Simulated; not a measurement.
# Mg: energy over volume and cell shape, part 2 of 2

Aim: map the energy of Mg (I4/mmm, No. 139; 1 atom in the cell) over two coordinates, and find its wells, ridges and stiffness.

DFT PBEsol, scalar-relativistic, plane waves, PAW. Earlier steps stand in the parts before.

**8. Point (22.55 Å³, 0.777)**

The input, input.yaml:

```yaml
crystal:
  lattice:
    - [-1.9359206314, 1.9359206314, 1.5040167385]
    - [1.9359206314, -1.9359206314, 1.5040167385]
    - [1.9359206314, 1.9359206314, -1.5040167385]
  atoms:
    - { symbol: Mg, position: [0.0, 0.0, 0.0] }
basis:
  ecutwfc: 520.0
kpoints:
  mp_grid: { grid: [20, 20, 20] }
hamiltonian:
  xc: pbesol
scf:
  occupations: { method: gaussian, width: 0.15 }
output:
  forces: true
  stress: true
  eigenvalues: true
```

On the command line:

```console
$ dft run input.yaml --threads 1 --pin off --max-ram 2048MiB --backend cpu --events-out ev --progress --plain --runs-dir out
```

The log of the run, shortened:

```text
[...]
SCF converged after 6 iterations
Free energy (F): -1911.990651 eV
[...]
E sigma→0 (E₀):  -1911.988594 eV
Entropy (-TS):   -0.004115 eV (-4.115 meV/atom)
Fermi energy:    5.712974 eV
[...]
--- Forces (eV/Å), atoms counted from 1 ---
  atom   1  Mg     0.00000000     0.00000000     0.00000000
[...]
--- Stress (GPa, compression-positive) ---
       -0.823773       0.000000      -0.000000
        0.000000      -0.823773      -0.000000
        0.000000       0.000000       4.942364
  P = ⅓ Tr σ = 1.0983 GPa (10.983 kbar)
--- Band table (eV; the first three rows and the last of 641) ---
  k-point 0: bands = ["-69.8710", "-36.8007", "-36.8007", "-36.7778", "-1.2574", "15.8607", "17.9272", "17.9272", "18.2344"]
[...]
```

Run time: 17 s. Hardware: 1 thread of Arm Neoverse N1, shared host; peak memory 0.44 GiB.

On the map this point reads 35.4 meV/atom.

**9. The run at (23.75 Å³, 0.990)**

The input, input.yaml:

```yaml
crystal:
  lattice:
    - [-1.8166566476, 1.8166566476, 1.7990350781]
    - [1.8166566476, -1.8166566476, 1.7990350781]
    - [1.8166566476, 1.8166566476, -1.7990350781]
  atoms:
    - { symbol: Mg, position: [0.0, 0.0, 0.0] }
basis:
  ecutwfc: 520.0
kpoints:
  mp_grid: { grid: [20, 20, 20] }
hamiltonian:
  xc: pbesol
scf:
  occupations: { method: gaussian, width: 0.15 }
output:
  forces: true
  stress: true
  eigenvalues: true
  write_density: true
  write_potential: true
  elf: true
  volumetric_format: npy
```

On the command line:

```console
$ dft run input.yaml --threads 1 --pin off --max-ram 2048MiB --backend cpu --events-out ev --progress --plain --runs-dir out
```

The log of the run, shortened:

```text
[...]
SCF converged after 6 iterations
Free energy (F): -1912.018728 eV
[...]
E sigma→0 (E₀):  -1912.016380 eV
Entropy (-TS):   -0.004697 eV (-4.697 meV/atom)
Fermi energy:    5.373391 eV
[...]
--- Forces (eV/Å), atoms counted from 1 ---
  atom   1  Mg     0.00000000     0.00000000    -0.00000000
[...]
--- Stress (GPa, compression-positive) ---
       -1.801710       0.000000       0.000000
        0.000000      -1.801710      -0.000000
       -0.000000       0.000000      -1.802825
  P = ⅓ Tr σ = -1.8021 GPa (-18.021 kbar)
--- Band table (eV; the first three rows and the last of 641) ---
  k-point 0: bands = ["-70.3982", "-37.3249", "-37.3249", "-37.3241", "-1.4475", "18.0122", "18.2015", "18.2015", "19.9680"]
[...]
```

Run time: 20 s. Hardware: 1 thread of Arm Neoverse N1, shared host; peak memory 0.44 GiB.

Axes a, b and c in the maps are those of this run's conventional cell (a, b, c = 3.633, 3.633, 3.598 Å).

Density in a lattice plane of the grid's cell (edges 3.63 and 3.60 Å, at 0.000 of the third edge), which holds Mg.

Ten even steps from '0' (0.08 e/Å³) to '9' (31.41 e/Å³):
```
763100000000000000000136
331000000000000000000013
100000000000000000000000
000000000000000000000000
000000000000000000000000
000000000000000000000000
000000000000000000000000
000000000000000000000000
000000000000000000000000
000000000000000000000000
000000000000000000000000
000000000000000000000000
000000000000000000000000
000000000000000000000000
000000000000000000000000
000000000000000000000000
100000000000000000000000
331000000000000000000013
763100000000000000000136
985200000000000000000258
```
Columns run along the first of these edges and rows up along the second, over one cell in 24 and 20 even steps from the bottom left corner. Atoms in the plane (fractional): Mg at (0.00, 0.00).

ELF in the same plane.

Ten even steps from ' ' (0.06) to '@' (0.53):
```
--++**##++..  ..==##@@@@@@@@@@##==..  ..++##**++
**####**--    ..++%%@@@@@@@@@@%%++..    --**####
****++--..  ..--##%%@@@@@@@@@@%%##--..    --++**
--::..      --++%%@@@@@@@@@@@@@@%%++--      ..::
        ..--++%%@@@@@@@@@@@@@@@@@@%%++--..      
....::--==**%%@@@@@@@@@@@@@@@@@@@@@@%%**==--::..
++++**##%%@@@@@@@@@@@@@@@@@@@@@@@@@@@@@@%%##**++
%%%%@@@@@@@@@@@@@@@@@@@@@@@@@@@@@@@@@@@@@@@@@@%%
@@@@@@@@@@@@@@@@@@@@@@@@@@@@@@@@@@@@@@@@@@@@@@@@
@@@@@@@@@@@@@@@@@@@@@@@@@@@@@@@@@@@@@@@@@@@@@@@@
@@@@@@@@@@@@@@@@@@@@@@@@@@@@@@@@@@@@@@@@@@@@@@@@
%%%%@@@@@@@@@@@@@@@@@@@@@@@@@@@@@@@@@@@@@@@@@@%%
++++**##%%@@@@@@@@@@@@@@@@@@@@@@@@@@@@@@%%##**++
....::--==**%%@@@@@@@@@@@@@@@@@@@@@@%%**==--::..
        ..--++%%@@@@@@@@@@@@@@@@@@%%++--..      
--::..      --++%%@@@@@@@@@@@@@@%%++--      ..::
****++--    ..--##%%@@@@@@@@@@%%##--..  ..--++**
**####**--    ..++%%@@@@@@@@@@%%++..    --**####
--++**##++..  ..==##@@@@@@@@@@##==..  ..++##**++
::--++##**::    --##%%@@@@@@%%##--    ::**##++--
```
Columns run along the first of these edges and rows up along the second, over one cell in 24 and 20 even steps from the bottom left corner. Atoms in the plane (fractional): Mg at (0.00, 0.00).

Both are smooth fields of the valence electrons: close to the nuclei they are not physical.

Outside the cores ELF peaks at 0.55 between the atoms, 1.6 Å from Mg.

Energy on the map's scale: 7.3 meV/atom.

**10. Point (21.95 Å³, 0.932)**

The input, input.yaml:

```yaml
crystal:
  lattice:
    - [-1.8056249018, 1.8056249018, 1.6828302587]
    - [1.8056249018, -1.8056249018, 1.6828302587]
    - [1.8056249018, 1.8056249018, -1.6828302587]
  atoms:
    - { symbol: Mg, position: [0.0, 0.0, 0.0] }
basis:
  ecutwfc: 520.0
kpoints:
  mp_grid: { grid: [20, 20, 20] }
hamiltonian:
  xc: pbesol
scf:
  occupations: { method: gaussian, width: 0.15 }
output:
  forces: true
  stress: true
  eigenvalues: true
```

On the command line:

```console
$ dft run input.yaml --threads 1 --pin off --max-ram 2048MiB --backend cpu --events-out ev --progress --plain --runs-dir out
```

The log of the run, shortened:

```text
[...]
SCF converged after 6 iterations
Free energy (F): -1912.024239 eV
[...]
E sigma→0 (E₀):  -1912.022317 eV
Entropy (-TS):   -0.003844 eV (-3.844 meV/atom)
Fermi energy:    6.025781 eV
[...]
--- Forces (eV/Å), atoms counted from 1 ---
  atom   1  Mg     0.00000000     0.00000000     0.00000000
[...]
--- Stress (GPa, compression-positive) ---
        0.940247       0.000000       0.000000
        0.000000       0.940247       0.000000
        0.000000       0.000000       1.137730
  P = ⅓ Tr σ = 1.0061 GPa (10.061 kbar)
--- Band table (eV; the first three rows and the last of 641) ---
  k-point 0: bands = ["-69.6314", "-36.5548", "-36.5548", "-36.5488", "-1.1399", "18.3882", "19.8722", "19.8722", "20.5873"]
[...]
```

Wall time 14 s (1 thread of Arm Neoverse N1, shared host); peak memory 0.44 GiB.

Energy on the map's scale: 1.8 meV/atom.

**11. Grid point (22.55 Å³, 0.990)**

Changes to input.yaml since step 10:

```diff
@@ -2,5 +2,5 @@
   lattice:
-    - [-1.8056249018, 1.8056249018, 1.6828302587]
-    - [1.8056249018, -1.8056249018, 1.6828302587]
-    - [1.8056249018, 1.8056249018, -1.6828302587]
+    - [-1.7854745424, 1.7854745424, 1.7681554393]
+    - [1.7854745424, -1.7854745424, 1.7681554393]
+    - [1.7854745424, 1.7854745424, -1.7681554393]
   atoms:
```

On the command line:

```console
$ dft run input.yaml --threads 1 --pin off --max-ram 2048MiB --backend cpu --events-out ev --progress --plain --runs-dir out
```

The log of the run, shortened:

```text
Warning: RAYON_NUM_THREADS=1 ignored (pool sized by the plan → 1); use --threads N
[...]
[... 3 set-up lines as earlier in the session ...]
[...]
Crystal: 1 atoms, lattice volume = 22.547 Å³
Basis set: ecut = 520 eV, 619 PW (Γ), exchange–correlation on 48×48×48 points (8 copies of the dense FFT grid, shifted against one another)
Bands: 9, of which v1, the nominal top of the filled ones, is band 5 counted from 1 (4 counted from 0)
[... 2 set-up lines as earlier in the session ...]
k-points: 641 of 8000
[...]
SCF iter   1: F=—  HF=-1912.026704 eV  |F-HF|=—  |Δ(HF+E_count)|=         —  Δρ=1.96e-3  dr2=3.15e-4  ethr=1.77e-3  ⟨swp⟩=5.2  Hψ=40166  notcnv=0
[...]
SCF iter   6: F=-1912.026208 eV  HF=-1912.026208 eV  |F-HF|=1.77e-11  |Δ(HF+E_count)|=   1.81e-9  Δρ=3.03e-7  dr2=8.12e-12  ethr=1.20e-11  ⟨swp⟩=1.5  Hψ=17513  notcnv=0
[...]
SCF converged after 6 iterations
Free energy (F): -1912.026208 eV
[...]
E sigma→0 (E₀):  -1912.024066 eV
Entropy (-TS):   -0.004284 eV (-4.284 meV/atom)
Fermi energy:    5.801878 eV
[...]
--- Forces (eV/Å), atoms counted from 1 ---
  atom   1  Mg     0.00000000    -0.00000000    -0.00000000
[...]
--- Stress (GPa, compression-positive) ---
       -0.127620      -0.000000      -0.000000
       -0.000000      -0.127620       0.000000
       -0.000000       0.000000      -0.092684
  P = ⅓ Tr σ = -0.1160 GPa (-1.160 kbar)
--- Band table (eV; the first three rows and the last of 641) ---
  k-point 0: bands = ["-69.9012", "-36.8247", "-36.8247", "-36.8239", "-1.2483", "18.7782", "18.9743", "18.9743", "20.8358"]
[...]
```

It took 13 s on 1 thread of Arm Neoverse N1, shared host; peak memory 0.44 GiB.

On the map this point reads −0.2 meV/atom.

**12. Grid point (22.55 Å³, 1.052)**

Changes to input.yaml since step 11:

```diff
@@ -2,5 +2,5 @@
   lattice:
-    - [-1.7854745424, 1.7854745424, 1.7681554393]
-    - [1.7854745424, -1.7854745424, 1.7681554393]
-    - [1.7854745424, 1.7854745424, -1.7681554393]
+    - [-1.7497519634, 1.7497519634, 1.8410890159]
+    - [1.7497519634, -1.7497519634, 1.8410890159]
+    - [1.7497519634, 1.7497519634, -1.8410890159]
   atoms:
```

On the command line:

```console
$ dft run input.yaml --threads 1 --pin off --max-ram 2048MiB --backend cpu --events-out ev --progress --plain --runs-dir out
```

The log of the run, shortened:

```text
Warning: RAYON_NUM_THREADS=1 ignored (pool sized by the plan → 1); use --threads N
[...]
[... 3 set-up lines as earlier in the session ...]
[...]
Crystal: 1 atoms, lattice volume = 22.547 Å³
Basis set: ecut = 520 eV, 611 PW (Γ), exchange–correlation on 48×48×48 points (8 copies of the dense FFT grid, shifted against one another)
Bands: 9, of which v1, the nominal top of the filled ones, is band 5 counted from 1 (4 counted from 0)
[... 2 set-up lines as earlier in the session ...]
k-points: 641 of 8000
[...]
SCF iter   1: F=—  HF=-1912.026326 eV  |F-HF|=—  |Δ(HF+E_count)|=         —  Δρ=1.98e-3  dr2=3.28e-4  ethr=1.77e-3  ⟨swp⟩=5.2  Hψ=40201  notcnv=0
[...]
SCF iter   6: F=-1912.025837 eV  HF=-1912.025837 eV  |F-HF|=1.32e-11  |Δ(HF+E_count)|=   2.42e-9  Δρ=2.60e-7  dr2=8.05e-12  ethr=2.17e-11  ⟨swp⟩=2.0  Hψ=17533  notcnv=0
[...]
SCF converged after 6 iterations
Free energy (F): -1912.025837 eV
[...]
E sigma→0 (E₀):  -1912.023332 eV
Entropy (-TS):   -0.005010 eV (-5.010 meV/atom)
Fermi energy:    5.792653 eV
[...]
--- Forces (eV/Å), atoms counted from 1 ---
  atom   1  Mg     0.00000000    -0.00000000    -0.00000000
[...]
--- Stress (GPa, compression-positive) ---
       -0.068047      -0.000000      -0.000000
       -0.000000      -0.068047       0.000000
       -0.000000       0.000000      -0.069323
  P = ⅓ Tr σ = -0.0685 GPa (-0.685 kbar)
--- Band table (eV; the first three rows and the last of 641) ---
  k-point 0: bands = ["-69.8987", "-36.8244", "-36.8209", "-36.8209", "-1.2486", "18.6047", "18.6047", "19.6013", "20.3978"]
[...]
```

Run time: 14 s. Hardware: 1 thread of Arm Neoverse N1, shared host; peak memory 0.44 GiB.

On the map this point reads 0.2 meV/atom.

**13. Grid point (23.75 Å³, 1.052)**

Changes to input.yaml since step 12:

```diff
@@ -2,5 +2,5 @@
   lattice:
-    - [-1.7497519634, 1.7497519634, 1.8410890159]
-    - [1.7497519634, -1.7497519634, 1.8410890159]
-    - [1.7497519634, 1.7497519634, -1.8410890159]
+    - [-1.7803101979, 1.7803101979, 1.8732423903]
+    - [1.7803101979, -1.7803101979, 1.8732423903]
+    - [1.7803101979, 1.7803101979, -1.8732423903]
   atoms:
```

On the command line:

```console
$ dft run input.yaml --threads 1 --pin off --max-ram 2048MiB --backend cpu --events-out ev --progress --plain --runs-dir out
```

The log of the run, shortened:

```text
Warning: RAYON_NUM_THREADS=1 ignored (pool sized by the plan → 1); use --threads N
[...]
[... 3 set-up lines as earlier in the session ...]
[...]
Crystal: 1 atoms, lattice volume = 23.749 Å³
Basis set: ecut = 520 eV, 643 PW (Γ), exchange–correlation on 48×48×48 points (8 copies of the dense FFT grid, shifted against one another)
Bands: 9, of which v1, the nominal top of the filled ones, is band 5 counted from 1 (4 counted from 0)
[... 1 set-up line as earlier in the session ...]
Space group: I4/mmm (ITA 139), of the structure as read, at distance tolerance 2.9e-5 Å
k-points: 641 of 8000
[...]
SCF iter   1: F=—  HF=-1912.019109 eV  |F-HF|=—  |Δ(HF+E_count)|=         —  Δρ=1.78e-3  dr2=2.65e-4  ethr=1.77e-3  ⟨swp⟩=5.2  Hψ=40194  notcnv=0
[...]
SCF iter   6: F=-1912.018689 eV  HF=-1912.018689 eV  |F-HF|=1.49e-10  |Δ(HF+E_count)|=   9.01e-9  Δρ=8.82e-7  dr2=6.57e-11  ethr=6.29e-11  ⟨swp⟩=2.1  Hψ=17598  notcnv=0
[...]
SCF converged after 6 iterations
Free energy (F): -1912.018689 eV
[...]
E sigma→0 (E₀):  -1912.016137 eV
Entropy (-TS):   -0.005103 eV (-5.103 meV/atom)
Fermi energy:    5.365354 eV
[...]
--- Forces (eV/Å), atoms counted from 1 ---
  atom   1  Mg     0.00000000     0.00000000     0.00000000
[...]
--- Stress (GPa, compression-positive) ---
       -1.789138       0.000000       0.000000
        0.000000      -1.789138       0.000000
        0.000000      -0.000000      -1.707445
  P = ⅓ Tr σ = -1.7619 GPa (-17.619 kbar)
--- Band table (eV; the first three rows and the last of 641) ---
  k-point 0: bands = ["-70.3958", "-37.3245", "-37.3212", "-37.3212", "-1.4478", "17.8449", "17.8449", "18.8066", "19.5898"]
[...]
```

Run time: 14 s. Hardware: 1 thread of Arm Neoverse N1, shared host; peak memory 0.45 GiB.

On the map this point reads 7.3 meV/atom.

**14. The map**

49 points were computed. Energies in meV/atom, from the relaxed crystal:

```
c/a of the conventional cell ↓, volume per atom (Å³) →  20.74  21.34  21.95  22.55  23.15  23.75  24.35
                                                 1.118   16.7    5.9   −0.2   −2.0   −0.3    4.7   12.5
                                                 1.052   18.1    7.6    1.8    0.2    2.2    7.3   15.3
                                                 0.990   17.2    6.9    1.3   −0.2    2.0    7.3   15.4
                                                 0.932   18.5    7.7    1.8    0.0    1.9    6.9   14.8
                                                 0.877   23.9   12.4    5.7    3.2    4.4    8.9   16.2
                                                 0.826   37.0   23.9   15.8   12.0   12.0   15.3   21.6
                                                 0.777   67.9   52.2   41.5   35.4   33.1   34.4   38.6
```

Geometry at the lowest point:

```xyz
1
Lattice="-1.715 1.715 1.917 1.715 -1.715 1.917 1.715 1.715 -1.917" Properties=species:S:1:pos:R:3 pbc="T T T"
Mg    0.000    0.000    0.000
```

On the same grid, pressure (GPa):

| c/a of the conventional cell ↓, volume per atom (Å³) → | 20.74 | 21.34 | 21.95 | 22.55 | 23.15 | 23.75 | 24.35 |
| --- | --- | --- | --- | --- | --- | --- | --- |
| 1.118 | 3.6 | 2.2 | 1.0 | 0.0 | −0.9 | −1.7 | −2.4 |
| 1.052 | 3.5 | 2.1 | 1.0 | −0.1 | −1.0 | −1.8 | −2.5 |
| 0.990 | 3.4 | 2.1 | 0.9 | −0.1 | −1.0 | −1.8 | −2.5 |
| 0.932 | 3.6 | 2.2 | 1.0 | 0.0 | −0.9 | −1.7 | −2.4 |
| 0.877 | 3.8 | 2.4 | 1.2 | 0.1 | −0.8 | −1.6 | −2.3 |
| 0.826 | 4.2 | 2.8 | 1.6 | 0.5 | −0.5 | −1.3 | −2.0 |
| 0.777 | 4.9 | 3.5 | 2.2 | 1.1 | 0.1 | −0.8 | −1.5 |

**15. What came out**

This closing draws on all 2 parts. Changes of volume or cell count from the first structure of part 1.

| quantity | value |
| --- | --- |
| relaxed cell (conventional) | a = 3.644 Å, b = 3.644 Å, c = 3.396 Å, α = 90.00°, β = 90.00°, γ = 90.00° |
| space group (0.01 Å) | I4/mmm (No. 139) |
| volume | 22.55 Å³/atom |
| lowest point | (22.55 Å³, 1.118), −2.0 meV/atom |
| highest computed point | (20.74 Å³, 0.777), 70.0 meV/atom above the lowest |
| pressure (GPa) | −2.5 at (24.35 Å³, 0.990) to 4.9 at (20.74 Å³, 0.777); 0.0 at the lowest point |
| time for all points | 12 min on 1 thread, shared host |

**Reading.** The volume hardly moved (-0.4 %). The lowest computed point is at (22.55 Å³, 1.118), −2.0 meV/atom from the relaxed crystal. It lies at the edge of the scanned range, so the true minimum may lie outside. The grid is coarse, so the lowest point of the scanned range may lie between grid points; coordinates that were held can hide deeper minima. The highest computed point, (20.74 Å³, 0.777), lies 70.0 meV/atom above the lowest.
